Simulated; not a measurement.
# CH8N3OTa: one molecule under many settings, part 2 of 2

Gaussian basis; the settings change from run to run. Earlier steps stand in the parts before.

### Step 9. rPW86-PBE/ANO-RCC-VTZP

The input, in.yaml:

```yaml
crystal:
  periodic: [false, false, false]
  atoms:
    - {symbol: C, position_ang: [-0.498063, -0.444625, 2.464590]}
    - {symbol: O, position_ang: [-0.446413, -0.507795, 1.074402]}
    - {symbol: Ta, position_ang: [0.171564, 0.176253, -0.587820]}
    - {symbol: N, position_ang: [1.211274, 1.606660, -0.465630]}
    - {symbol: N, position_ang: [-1.406325, 0.735283, -1.674516]}
    - {symbol: N, position_ang: [1.269489, -1.226640, -1.487586]}
    - {symbol: H, position_ang: [-0.098234, -1.367409, 2.898016]}
    - {symbol: H, position_ang: [-1.534954, -0.328699, 2.797236]}
    - {symbol: H, position_ang: [0.085669, 0.399698, 2.845367]}
    - {symbol: H, position_ang: [1.785281, 2.408493, -0.269797]}
    - {symbol: H, position_ang: [-1.513476, 1.632129, -2.120490]}
    - {symbol: H, position_ang: [-2.190557, 0.141076, -1.901481]}
    - {symbol: H, position_ang: [0.957576, -2.167139, -1.681996]}
    - {symbol: H, position_ang: [2.194370, -1.086484, -1.861295]}
basis:
  gaussian: {orbitals: ANO-RCC-VTZP}
hamiltonian: {xc: {name: rPW86-PBE}}
output: {forces: true}
```

On the command line:

```
> dft run in.yaml --threads 4 --pin off --events-out ev --progress --plain --max-ram 11315MiB
```

Output:

```text
Functional definition: rPW86-PBE
  name "rPW86-PBE"
  cite "Murray, Lee & Langreth, J. Chem. Theory Comput. 5, 2754 (2009) doi:10.1021/ct900365q"
  cite "Perdew, Burke & Ernzerhof, Phys. Rev. Lett. 77, 3865 (1996) doi:10.1103/PhysRevLett.77.3865"
  parent pbe
  exchange = rpw86_x
  correlation = pbe_c
2560 factors; their error is unknown
mean field evaluation 1: about -432438.4730 eV, gradient 1.7e2 eV
mean field evaluation 2: about -432131.7207 eV, gradient 4.4e2 eV
mean field evaluation 4: about -432481.2956 eV, gradient 5.3e1 eV
mean field evaluation 8: about -432485.1088 eV, gradient 1.8e0 eV
mean field evaluation 16: about -432485.0685 eV, gradient 5.9e-3 eV
mean field -432485.06854825 eV, -15893.5331202400 hartree, gradient 2.5e-5 eV, S^2 0.000000; 0 other end points of the search recorded, 0 dependent functions left out
the calculation of the forces begins
reference -432485.06875949 eV, -15893.5331280027 hartree; 58, 58 occupied and 308, 308 virtual orbitals, 2560 factors
Total energy: -432485.06875949 eV, -15893.5331280027 hartree
Relativity: scalar
Atom 0 at    -0.498063    -0.444625     2.464590 Å, force    -0.028473     0.023715     0.649481 eV/Å
Atom 1 at    -0.446413    -0.507795     1.074402 Å, force    -0.148687    -0.231449    -0.289387 eV/Å
Atom 2 at     0.171564     0.176253    -0.587820 Å, force    -0.234374    -0.330415    -0.148496 eV/Å
Atom 3 at     1.211274     1.606660    -0.465630 Å, force     0.382041     0.518753    -0.011076 eV/Å
Atom 4 at    -1.406325     0.735283    -1.674516 Å, force    -0.072008     0.040145    -0.031114 eV/Å
Atom 5 at     1.269489    -1.226640    -1.487586 Å, force     0.063336    -0.058483    -0.021637 eV/Å
Atom 6 at    -0.098234    -1.367409     2.898016 Å, force     0.032155    -0.082852     0.057059 eV/Å
Atom 7 at    -1.534954    -0.328699     2.797236 Å, force    -0.093544     0.008260     0.048473 eV/Å
Atom 8 at     0.085669     0.399698     2.845367 Å, force     0.049656     0.073772     0.053962 eV/Å
Atom 9 at     1.785281     2.408493    -0.269797 Å, force     0.140886     0.198149     0.061930 eV/Å
Atom 10 at    -1.513476     1.632129    -2.120490 Å, force    -0.062215     0.213793    -0.128130 eV/Å
Atom 11 at    -2.190557     0.141076    -1.901481 Å, force    -0.208616    -0.128470    -0.072143 eV/Å
Atom 12 at     0.957576    -2.167139    -1.681996 Å, force    -0.053644    -0.241885    -0.061299 eV/Å
Atom 13 at     2.194370    -1.086484    -1.861295 Å, force     0.233486    -0.003032    -0.107623 eV/Å
Dipole moment:    -0.140020    -0.187709     0.033387 e Å
```

Wall time 20 s (4 threads of Intel Xeon 6975P-C, shared host); peak memory 1.5 GiB.

Largest force 0.651 eV/Å, dipole 1.14 D.

### Step 10. SVWN5/def2-SVPD

Set apart from the defaults: multiplicity 3, atoms shaken by 0.08 Å.

The input, in.yaml:

```yaml
crystal:
  periodic: [false, false, false]
  atoms:
    - {symbol: C, position_ang: [-0.463591, -0.291335, 2.511084]}
    - {symbol: O, position_ang: [-0.464212, -0.434477, 1.007651]}
    - {symbol: Ta, position_ang: [0.186758, 0.196327, -0.505513]}
    - {symbol: N, position_ang: [1.309264, 1.534616, -0.369405]}
    - {symbol: N, position_ang: [-1.398329, 0.680987, -1.721990]}
    - {symbol: N, position_ang: [1.223401, -1.265252, -1.503935]}
    - {symbol: H, position_ang: [0.004722, -1.482448, 2.920456]}
    - {symbol: H, position_ang: [-1.544079, -0.502894, 3.013933]}
    - {symbol: H, position_ang: [0.085498, 0.329772, 2.736595]}
    - {symbol: H, position_ang: [1.736349, 2.548044, -0.361961]}
    - {symbol: H, position_ang: [-1.510271, 1.646602, -2.190694]}
    - {symbol: H, position_ang: [-2.154200, 0.114197, -1.923011]}
    - {symbol: H, position_ang: [0.979638, -2.340669, -1.626178]}
    - {symbol: H, position_ang: [2.057925, -1.043126, -1.864465]}
basis:
  gaussian: {orbitals: def2-SVPD}
magnetization: {spin_polarized: true, initial_magnetization: 2}
hamiltonian: {xc: {name: SVWN5}}
output: {forces: true}
```

Same command.

Output:

```text
Functional definition: SVWN5
  name "SVWN5"
  cite "Dirac, Proc. Camb. Phil. Soc. 26, 376 (1930) doi:10.1017/S0305004100016108"
  cite "Slater, Phys. Rev. 81, 385 (1951) doi:10.1103/PhysRev.81.385"
  cite "Vosko, Wilk & Nusair, Can. J. Phys. 58, 1200 (1980) doi:10.1139/p80-159"
  exchange = slater_x
  correlation = vwn5_c
1707 factors; their error is unknown
mean field evaluation 1: about -9132.4792 eV, gradient 8.3e1 eV
mean field evaluation 2: about -8985.3823 eV, gradient 1.8e2 eV
mean field evaluation 4: about -9150.4430 eV, gradient 4.8e1 eV
mean field evaluation 8: about -9161.3413 eV, gradient 1.2e1 eV
mean field evaluation 16: about -9162.4240 eV, gradient 2.2e-1 eV
mean field evaluation 32: about -9162.3420 eV, gradient 4.1e-4 eV
mean field evaluation 64: about -9157.3046 eV, gradient 2.3e1 eV
mean field evaluation 96: about -9160.8127 eV, gradient 4.9e0 eV
mean field evaluation 128: about -9161.9002 eV, gradient 1.4e0 eV
mean field -9162.34201658 eV, -336.7098586507 hartree, gradient 4.2e-6 eV, S^2 2.002915; 10 other end points of the search recorded, 0 dependent functions left out
the calculation of the forces begins
reference -9162.34207822 eV, -336.7098609159 hartree; 29, 27 occupied and 173, 175 virtual orbitals, 1707 factors
Total energy: -9162.34207822 eV, -336.7098609159 hartree
Atom 0 at    -0.463591    -0.291335     2.511084 Å, force   -11.585142   -17.609166    -5.297902 eV/Å
Atom 1 at    -0.464212    -0.434477     1.007651 Å, force    -2.227144    -0.959749     7.403090 eV/Å
Atom 2 at     0.186758     0.196327    -0.505513 Å, force     0.223655     0.533890    -3.208651 eV/Å
Atom 3 at     1.309264     1.534616    -0.369405 Å, force     2.709208     4.323354     0.434558 eV/Å
Atom 4 at    -1.398329     0.680987    -1.721990 Å, force     2.278812     3.293726    -0.402464 eV/Å
Atom 5 at     1.223401    -1.265252    -1.503935 Å, force    -5.050279    -3.535966     1.274790 eV/Å
Atom 6 at     0.004722    -1.482448     2.920456 Å, force    -0.655954     3.100060    -1.158237 eV/Å
Atom 7 at    -1.544079    -0.502894     3.013933 Å, force     2.068998     1.375460    -1.424118 eV/Å
Atom 8 at     0.085498     0.329772     2.736595 Å, force    10.469496    12.682502     4.783718 eV/Å
Atom 9 at     1.736349     2.548044    -0.361961 Å, force    -0.848974    -2.459565     0.060644 eV/Å
Atom 10 at    -1.510271     1.646602    -2.190694 Å, force     0.270857    -1.824873     0.759190 eV/Å
Atom 11 at    -2.154200     0.114197    -1.923011 Å, force    -2.948710    -2.085211    -0.934415 eV/Å
Atom 12 at     0.979638    -2.340669    -1.626178 Å, force     0.516107     2.115478     0.134587 eV/Å
Atom 13 at     2.057925    -1.043126    -1.864465 Å, force     4.779069     1.050061    -2.424790 eV/Å
Dipole moment:    -0.269968    -0.039371    -0.044713 e Å
```

Run time: 11 s. Hardware: 4 threads of Intel Xeon 6975P-C, shared host; peak memory 0.77 GiB.

Largest force 21.734 eV/Å, dipole 1.33 D, ⟨S²⟩ 2.003.

### Step 11. All runs side by side

```csv
level,charge,multiplicity,geometry,functions,energy (eV),time
B2PLYP/def2-TZVPP,0,1,relaxed,323,-9235.281,68 s
wB97X-V/def2-mTZVP,0,1,relaxed,160,-9238.763,7 s
LC-wPBE/def2-TZVPD,0,1,relaxed,303,-9239.487,7 s
PBE0-DH/def2-mTZVP,0,1,scaled,160,-9226.858,6 s
wPBEh/def2-SVP,0,1,relaxed,142,-9225.892,1.2 s
B2PLYP/def2-mTZVP,0,1,relaxed,160,-9230.962,6 s
B2GP-PLYP/def2-SVP,0,1,relaxed,142,-9219.720,2 s
rPW86-PBE/ANO-RCC-VTZP,0,1,relaxed,366,-432485.069,20 s
SVWN5/def2-SVPD,0,3,shaken,202,-9162.342,11 s
```

### Step 12. Summary of results

This closing draws on all 2 parts.

```
                                         quantity                    value
                                             runs                        9
                                         quickest    wPBEh/def2-SVP, 1.2 s
                                          slowest  B2PLYP/def2-TZVPP, 68 s
spread of total energies, same state and geometry              423265.3 eV
                  dipole, same state and geometry           0.91 to 1.32 D
```

Run time spans a factor of 56, from wPBEh/def2-SVP to B2PLYP/def2-TZVPP. The jobs differ in tasks and options as well as level. Total energies at one charge and spin differ by 423265 eV between levels, so only differences within one level mean anything. Some of these runs are scalar-relativistic and others not, which shifts the totals of all-electron atoms past neon by several eV an atom and more; core potentials, where a basis has them, take the core out of the total altogether. At that geometry and state the dipole changes by 46 % between the lowest and highest value.
